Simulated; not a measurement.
# C12H10F2Si: one molecule under many settings, part 2 of 2

Gaussian basis; the settings change from run to run. The steps go on from the part before.

**8. PBEsol/x2c-TZVPPall**

Contents of in.yaml:

```yaml
crystal:
  periodic: [false, false, false]
  atoms:
    - {symbol: F, position_ang: [1.786268, -1.599169, 1.558780]}
    - {symbol: Si, position_ang: [0.907465, -1.286573, 0.265991]}
    - {symbol: F, position_ang: [1.132008, -2.531980, -0.703470]}
    - {symbol: C, position_ang: [-0.853462, -1.167358, 0.808367]}
    - {symbol: C, position_ang: [-1.810524, -0.594815, -0.032952]}
    - {symbol: C, position_ang: [-3.138119, -0.511982, 0.354501]}
    - {symbol: C, position_ang: [-3.527578, -0.998137, 1.594341]}
    - {symbol: C, position_ang: [-2.589519, -1.565087, 2.444459]}
    - {symbol: C, position_ang: [-1.262162, -1.648467, 2.053931]}
    - {symbol: C, position_ang: [1.518788, 0.217569, -0.613272]}
    - {symbol: C, position_ang: [2.341316, 0.115795, -1.737117]}
    - {symbol: C, position_ang: [2.804632, 1.252603, -2.380809]}
    - {symbol: C, position_ang: [2.450882, 2.508384, -1.909673]}
    - {symbol: C, position_ang: [1.631555, 2.627749, -0.796264]}
    - {symbol: C, position_ang: [1.168252, 1.490051, -0.155567]}
    - {symbol: H, position_ang: [-1.514156, -0.202061, -1.000826]}
    - {symbol: H, position_ang: [-3.869931, -0.065750, -0.309124]}
    - {symbol: H, position_ang: [-4.565722, -0.932051, 1.900062]}
    - {symbol: H, position_ang: [-2.893048, -1.941541, 3.414677]}
    - {symbol: H, position_ang: [-0.532987, -2.088100, 2.725938]}
    - {symbol: H, position_ang: [2.617429, -0.863041, -2.114225]}
    - {symbol: H, position_ang: [3.441705, 1.159232, -3.252928]}
    - {symbol: H, position_ang: [2.812531, 3.397680, -2.413596]}
    - {symbol: H, position_ang: [1.351948, 3.608696, -0.429338]}
    - {symbol: H, position_ang: [0.519231, 1.594151, 0.708613]}
basis:
  gaussian: {orbitals: x2c-TZVPPall}
hamiltonian: {xc: {name: PBEsol}}
output: {forces: true}
```

The run is started by

```bash
$ dft run in.yaml --threads 11 --pin off --events-out ev --progress --plain --max-ram 174080MiB --backend cuda --devices 0, --max-vram 75GiB
```

Output, cut to the lines that bear on the results:

```text
Functional definition: PBEsol
  name "PBEsol"
  cite "Perdew et al., Phys. Rev. Lett. 100, 136406 (2008) doi:10.1103/PhysRevLett.100.136406"
  cite "Perdew, Burke & Ernzerhof, Phys. Rev. Lett. 77, 3865 (1996) doi:10.1103/PhysRevLett.77.3865"
  parent pbesol
[...]
3364 factors; their error is unknown
[...]
mean field -25846.21913638 eV, -949.8310340654 hartree, gradient 4.4e-5 eV, S^2 0.000000; 0 other end points of the search recorded, 0 dependent functions left out
[...]
reference -25846.21919950 eV, -949.8310363850 hartree; 57, 57 occupied and 559, 559 virtual orbitals, 3364 factors
Total energy: -25846.21919950 eV, -949.8310363850 hartree
Relativity: scalar
Atom 0 at     1.786268    -1.599169     1.558780 Å, force     0.215458    -0.070392     0.333676 eV/Å
Atom 1 at     0.907465    -1.286573     0.265991 Å, force    -0.217668     0.307435    -0.063832 eV/Å
[...]
Atom 15 at    -1.514156    -0.202061    -1.000826 Å, force     0.103486     0.127844    -0.317918 eV/Å
Atom 16 at    -3.869931    -0.065750    -0.309124 Å, force    -0.236372     0.144432    -0.213950 eV/Å
Atom 17 at    -4.565722    -0.932051     1.900062 Å, force    -0.334040     0.022177     0.098570 eV/Å
Atom 18 at    -2.893048    -1.941541     3.414677 Å, force    -0.097198    -0.121445     0.313416 eV/Å
Atom 19 at    -0.532987    -2.088100     2.725938 Å, force     0.249797    -0.142609     0.216352 eV/Å
Atom 20 at     2.617429    -0.863041    -2.114225 Å, force     0.084618    -0.329237    -0.118225 eV/Å
Atom 21 at     3.441705     1.159232    -3.252928 Å, force     0.205337    -0.030885    -0.281595 eV/Å
Atom 22 at     2.812531     3.397680    -2.413596 Å, force     0.115510     0.286354    -0.162633 eV/Å
Atom 23 at     1.351948     3.608696    -0.429338 Å, force    -0.090617     0.316797     0.117957 eV/Å
Atom 24 at     0.519231     1.594151     0.708613 Å, force    -0.214320     0.028185     0.285245 eV/Å
Dipole moment:    -0.320616     0.452758    -0.093944 e Å
```

Wall time 6 s (1 × H100 with 11 threads of AMD EPYC 7R13, shared host); peak host memory 1.2 GiB.

Largest force 0.403 eV/Å, dipole 2.70 D.

**9. wB97/def2-SVPD**

Options: density fitting with cc-pVTZ-jkfit, high accuracy.

Edit in.yaml of step 8 so:

```diff
@@ -29,4 +29,4 @@
 basis:
-  gaussian: {orbitals: x2c-TZVPPall}
-hamiltonian: {xc: {name: PBEsol}}
-output: {forces: true}
+  gaussian: {orbitals: def2-SVPD, fitting: {mean_field: cc-pVTZ-jkfit}}
+hamiltonian: {xc: {name: wB97}}
+accuracy: high
```

Launched as before.

Output, cut to the lines that bear on the results:

```text
Functional definition: wB97
  name "wB97"
  cite "Chai & Head-Gordon, J. Chem. Phys. 128, 084106 (2008) doi:10.1063/1.2834918"
  cite "Becke, J. Chem. Phys. 107, 8554 (1997) doi:10.1063/1.475007"
[...]
  # The coefficients of nought are those of the uniform gas.
[...]
      + integral(e_c_pw_opposite_spin*poly(b97_u_opposite, 1, cos1, cos2, cos3, cos4))
1527 factors; integrals over basis functions are off by at most 1.9e-1 eV
1527 factors; integrals over basis functions are off by at most 5.4e-4 eV
[...]
mean field -25903.83824197 eV, -951.9484971402 hartree, gradient 5.9e-8 eV, S^2 0.000000; 0 other end points of the search recorded, 0 dependent functions left out
reference -25903.83823995 eV, -951.9484970659 hartree; 57, 57 occupied and 333, 333 virtual orbitals, 1527 factors
Total energy: -25903.83823995 eV, -951.9484970659 hartree
```

Wall time 6.5 s (1 × H100 with 11 threads of AMD EPYC 7R13, shared host); peak host memory 1.5 GiB.

**10. revPBE/6-31G**

Set apart from the defaults: D4 dispersion.

Edit in.yaml of step 9 so:

```diff
@@ -29,4 +29,4 @@
 basis:
-  gaussian: {orbitals: def2-SVPD, fitting: {mean_field: cc-pVTZ-jkfit}}
-hamiltonian: {xc: {name: wB97}}
-accuracy: high
+  gaussian: {orbitals: 6-31G}
+hamiltonian: {xc: {name: revPBE}, dispersion: d4}
+output: {forces: true}
```

The run is started by

```bash
$ dft run in.yaml --threads 11 --pin off --events-out ev --progress --plain --max-ram 174080MiB --backend cpu
```

Output, cut to the lines that bear on the results:

```text
Functional definition: revPBE
  name "revPBE"
  cite "Zhang & Yang, Phys. Rev. Lett. 80, 890 (1998) doi:10.1103/PhysRevLett.80.890"
  cite "Perdew, Burke & Ernzerhof, Phys. Rev. Lett. 77, 3865 (1996) doi:10.1103/PhysRevLett.77.3865"
[...]
2693 factors; their error is unknown
[...]
mean field -25909.26395308 eV, -952.1478883460 hartree, gradient 5.6e-5 eV, S^2 0.000000; 0 other end points of the search recorded, 0 dependent functions left out
[...]
reference -25909.26400692 eV, -952.1478903242 hartree; 57, 57 occupied and 102, 102 virtual orbitals, 2693 factors
Total energy: -25911.98897776 eV, -952.2480311557 hartree
Atom 0 at     1.786268    -1.599169     1.558780 Å, force     2.287391    -0.860493     3.443590 eV/Å
Atom 1 at     0.907465    -1.286573     0.265991 Å, force    -2.370898     3.347951    -0.694831 eV/Å
[...]
Atom 15 at    -1.514156    -0.202061    -1.000826 Å, force     0.120195     0.124371    -0.283731 eV/Å
Atom 16 at    -3.869931    -0.065750    -0.309124 Å, force    -0.226024     0.140459    -0.211463 eV/Å
Atom 17 at    -4.565722    -0.932051     1.900062 Å, force    -0.328356     0.019792     0.095466 eV/Å
Atom 18 at    -2.893048    -1.941541     3.414677 Å, force    -0.090132    -0.117699     0.303561 eV/Å
Atom 19 at    -0.532987    -2.088100     2.725938 Å, force     0.233447    -0.124323     0.191964 eV/Å
Atom 20 at     2.617429    -0.863041    -2.114225 Å, force     0.068904    -0.302319    -0.103257 eV/Å
Atom 21 at     3.441705     1.159232    -3.252928 Å, force     0.197539    -0.033611    -0.271955 eV/Å
Atom 22 at     2.812531     3.397680    -2.413596 Å, force     0.115108     0.281270    -0.157983 eV/Å
Atom 23 at     1.351948     3.608696    -0.429338 Å, force    -0.090131     0.305471     0.118644 eV/Å
Atom 24 at     0.519231     1.594151     0.708613 Å, force    -0.210406     0.002652     0.257089 eV/Å
Dipole moment:    -0.422597     0.596792    -0.123833 e Å
```

It took 1.4 s on 11 threads of AMD EPYC 7R13, shared host; peak memory 0.37 GiB.

Largest force 4.223 eV/Å, dipole 3.56 D.

**11. The runs in one table**

```
              level  charge  multiplicity  geometry  functions  energy (eV)     time
       RPA/def2-SVP       1             2   relaxed        264   -25855.807  1.7 min
    PBE0/def2-TZVPD       0             1   relaxed        657   -25906.926      8 s
     B2PLYP/pcseg-2       1             2   relaxed        594   -25903.082     56 s
  r2SCAN/def2-TZVPD       0             1   relaxed        657   -25919.708    4.8 s
     LC-wPBE/STO-3G       0             1    shaken         89   -25580.242    1.4 s
   wB97/aug-cc-pVTZ       0             1    shaken        924   -25845.775     10 s
PBEsol/x2c-TZVPPall       0             1   relaxed        616   -25846.219      6 s
     wB97/def2-SVPD       0             1   relaxed        390   -25903.838    6.5 s
       revPBE/6-31G       0             1   relaxed        159   -25911.989    1.4 s
```

**12. What came out**

What follows sums up all 2 parts.

```
                                         quantity                  value
                                             runs                      9
                                         quickest  LC-wPBE/STO-3G, 1.4 s
                                          slowest  RPA/def2-SVP, 1.7 min
spread of total energies, same state and geometry                73.5 eV
                  dipole, same state and geometry         2.70 to 3.56 D
```

RPA/def2-SVP took 71 times as long as LC-wPBE/STO-3G. The jobs differ in tasks and options as well as level. The totals spread over 73 eV; they can't be compared across methods or bases. Some of these runs are scalar-relativistic and others not, which shifts the totals of all-electron atoms past neon by eV; core potentials, where a basis has them, take the core out of the total altogether. At the PBE0-D4/def2-TZVP geometry and in the same state, runs without warnings or point charges leave forces up to 4.22 eV/Å (revPBE/6-31G), against 167.9 eV/Å where the atoms were moved. At that geometry and state the dipole changes by 32 % between the lowest and highest value.
